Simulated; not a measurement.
CuSn (Sorosite):

```
Sn Cu
1.0
     4.19000    0.00000    0.00000
    -2.09500    3.62865    0.00000
     0.00000    0.00000    5.08600
Sn Cu
2 2
Direct
  0.66667 0.33333 0.75000
  0.33333 0.66667 0.25000
  0.00000 0.00000 0.50000
  0.00000 0.00000 0.00000
```

Below is the output of the program for this cell. Logs are shortened: lines on timing, memory, paths and dates and some standing lists are left out, and cuts for length are marked.

```text
Warning: RAYON_NUM_THREADS=2 ignored (pool sized by the plan → 2); use --threads N
Engine: dft, aarch64-unknown-linux-gnu
Pseudopotentials: kind: paw
Pseudopotential: Sn, paw, valence charge 14, recommended cutoff 420 eV (normal), Sn.paw
Pseudopotential: Cu, paw, valence charge 19, recommended cutoff 420 eV (normal), Cu.paw
Functional definition: PBEsol
  exchange = pbesol_x
  correlation = pbesol_c
Crystal: 4 atoms, lattice volume = 77.328 Å³
Basis set: ecut = 420 eV, 1487 PW (Γ), exchange–correlation on 60×60×72 points (8 copies of the dense FFT grid, shifted against one another)
Bands: 40, of which v1, the nominal top of the filled ones, is band 33 counted from 1 (32 counted from 0)
Symmetry: 24 space group operations
Space group: P63/mmc (ITA 194), of the structure as read, at distance tolerance 4.3e-5 Å
k-points: 24 of 245
Non-local potential: Sn, projectors of the file, l = 0: 2, l = 1: 2, l = 2: 2, l = 3: 2
Non-local potential: Cu, projectors of the file, l = 0: 3, l = 1: 2, l = 2: 3, l = 3: 1
PAW form: soft (Blöchl's): semilocal exchange-correlation on the pseudo side does not see the compensation charge
PAW frozen core: Sn, regenerated for the run's functional, and the local potential with it (the file was generated under x = pbe(κ = 0.804, μ = 0.2195149727645171), c = pbe(β = 0.06672455060314922))
PAW frozen core: Cu, regenerated for the run's functional, and the local potential with it (the file was generated under x = pbe(κ = 0.804, μ = 0.2195149727645171), c = pbe(β = 0.06672455060314922))
PAW one-centre angular grid: Sn, 590 points (default); XC on 64 Gauss nodes
[... 83 lines left out ...]
  E_vpaw       = -1612.089191  (= ΣTr[D̂ρ^β])
  E_aug_tail   = 0.000551  (compensation charges beyond the density's cutoff)
  E_ewald      = -8431.721483
  E_core_change = 0.982084  (= ΣΔE_core)
  E_smearing   = -0.010358  (= −TS)
  E_closure    = 0.000000  (closes the sum)
  Σ components = -25077.311435   (vs F -25077.311435, Δ=0.00e0)
--- Forces (eV/Å), atoms counted from 1 ---
  atom   1  Sn    -0.00000000     0.00000000    -0.00000000
  atom   2  Sn     0.00000000    -0.00000000     0.00000000
  atom   3  Cu     0.00000000    -0.00000000     0.00000000
  atom   4  Cu     0.00000000    -0.00000000     0.00000000
  max |Σ_I F_I| component: 5.78e-19 eV/Å
--- Stress (GPa, compression-positive) ---
        1.983508       0.000000       0.000000
       -0.000000       1.983508       0.000000
        0.000000       0.000000       1.982133
  P = ⅓ Tr σ = 1.9830 GPa (19.830 kbar)
--- Band table (eV; the first three rows and the last of 24) ---
  k-point 0: bands = ["-99.1342", "-99.1277", "-56.6734", "-56.6734", "-56.6667", "-56.6667", "-56.6582", "-56.5826", "-7.5182", "-7.5182", "-7.4821", "-7.4461", "-7.4461", "-7.4394", "-7.4394", "-7.4209", "-7.3937", "-7.3937", "2.4711", "8.0541", "8.5573", "9.3589", "9.3838", "9.3838", "9.9826", "9.9826", "10.4231", "10.4231", "10.9859", "10.9859", "12.5232", "15.0546", "15.0546", "16.3294", "16.3294", "17.4619", "18.1258", "19.9731", "21.3570", "21.3570"]
  k-point 1: bands = ["-99.1336", "-99.1283", "-56.6728", "-56.6728", "-56.6673", "-56.6673", "-56.6510", "-56.5899", "-7.5183", "-7.5183", "-7.4753", "-7.4571", "-7.4571", "-7.4337", "-7.4337", "-7.4258", "-7.3888", "-7.3888", "2.7218", "6.3476", "9.4808", "9.4808", "9.5037", "9.9465", "10.0533", "10.0533", "10.3362", "10.3362", "10.8309", "10.8309", "12.9917", "15.3475", "15.3475", "16.3906", "16.3906", "17.7788", "18.1552", "19.1028", "20.5197", "20.5197"]
  k-point 2: bands = ["-99.1320", "-99.1299", "-56.6711", "-56.6711", "-56.6690", "-56.6690", "-56.6322", "-56.6088", "-7.5099", "-7.5099", "-7.4872", "-7.4872", "-7.4584", "-7.4395", "-7.4096", "-7.4096", "-7.3918", "-7.3918", "3.4695", "4.6957", "9.7445", "9.7445", "9.8755", "10.0812", "10.0812", "10.2430", "10.2462", "10.2462", "10.5228", "10.5228", "14.7813", "15.9901", "15.9901", "16.4117", "16.4117", "16.9564", "18.5898", "18.7235", "19.5796", "19.5796"]
  k-point 23: bands = ["-99.1320", "-99.1299", "-56.6712", "-56.6712", "-56.6691", "-56.6691", "-56.6321", "-56.6088", "-7.4985", "-7.4910", "-7.4866", "-7.4465", "-7.4419", "-7.4288", "-7.4232", "-7.4169", "-7.4047", "-7.4026", "5.9738", "6.3883", "8.5544", "8.8461", "9.2257", "9.8281", "10.0651", "10.2515", "10.2526", "10.4090", "10.4496", "10.5501", "11.0054", "11.2272", "11.5950", "11.9707", "18.4115", "19.4049", "20.9617", "21.1453", "21.8095", "21.9578"]
--- Relaxed structure (4 steps of the walk, 4 accepted, 1 SCFs on fresh bases) ---
  F+E_penalty+E_count = -25077.31143487 eV   max|allowed force component| = 2.009e-17 eV/Å   (the final SCF, on the basis selected at the relaxed cell)
  cell:  # Å, volume = 71.7200 Å³
    - [4.075107773906922, 0.0, -1.389027754436727e-33]
    - [-2.037553886953461, 3.5291468553628467, -3.149316855715963e-18]
    - [-1.6860608971415603e-33, -4.414159876066582e-18, 4.986905759648203]
  atoms:
    - { symbol: Sn, position: [0.6666666666666667, 0.33333333333333337, 0.7500000000000001] }
    - { symbol: Sn, position: [0.33333333333333337, 0.6666666666666669, 0.25] }
    - { symbol: Cu, position: [-4.81482486096809e-35, 0.0, 0.5] }
    - { symbol: Cu, position: [-6.1569230662441895e-34, -6.331075520892597e-34, 1.281965263971875e-35] }
```

Task: What input gives this log?

Result: Relaxation of cell and atoms with PBEsol, no spin polarisation. The files as run (others can give the same):

input.yaml
```yaml
crystal:
  lattice:
    - [4.19, 0.0, 0.0]
    - [-2.095, 3.6286464419, 0.0]
    - [0.0, 0.0, 5.086]
  atoms:
    - { symbol: Sn, position: [0.6666666667, 0.3333333333, 0.75] }
    - { symbol: Sn, position: [0.3333333333, 0.6666666667, 0.25] }
    - { symbol: Cu, position: [0.0, 0.0, 0.5] }
    - { symbol: Cu, position: [0.0, 0.0, 0.0] }
hamiltonian:
  xc: pbesol
  pseudopotentials: { kind: paw }
kpoints:
  mp_grid: { grid: [7, 7, 5] }
scf:
  occupations: { method: fermi_dirac, width: 0.05 }
output:
  forces: true
  stress: true
  eigenvalues: true
  write_density: true
  write_potential: true
  elf: true
  volumetric_format: npy
relax:
  f_tol: 0.01
  max_steps: 40
  cell: { stress_tol: 0.05, p_target: 2.0 }
```

Potentials or basis: built-in PAW.
Run with:
```sh
$ dft run input.yaml --threads 2 --pin off --max-ram 5632MiB --backend cpu --events-out ev --progress --plain --runs-dir out
```

Caveat: the plane-wave basis is chosen anew once the cell has moved, so the energies of steps on either side of that aren't comparable; the PAW data sets come from PBE, with cores solved anew for the run's functional, which leaves a small shift of forces and pressure.

Cost: the PBEsol cell relaxation behind this (4 atoms in its input) needed 14 s of wall time on 2 threads of Arm Neoverse V2, with a peak memory of 0.41 GiB. The host was shared, and the program was a development build.
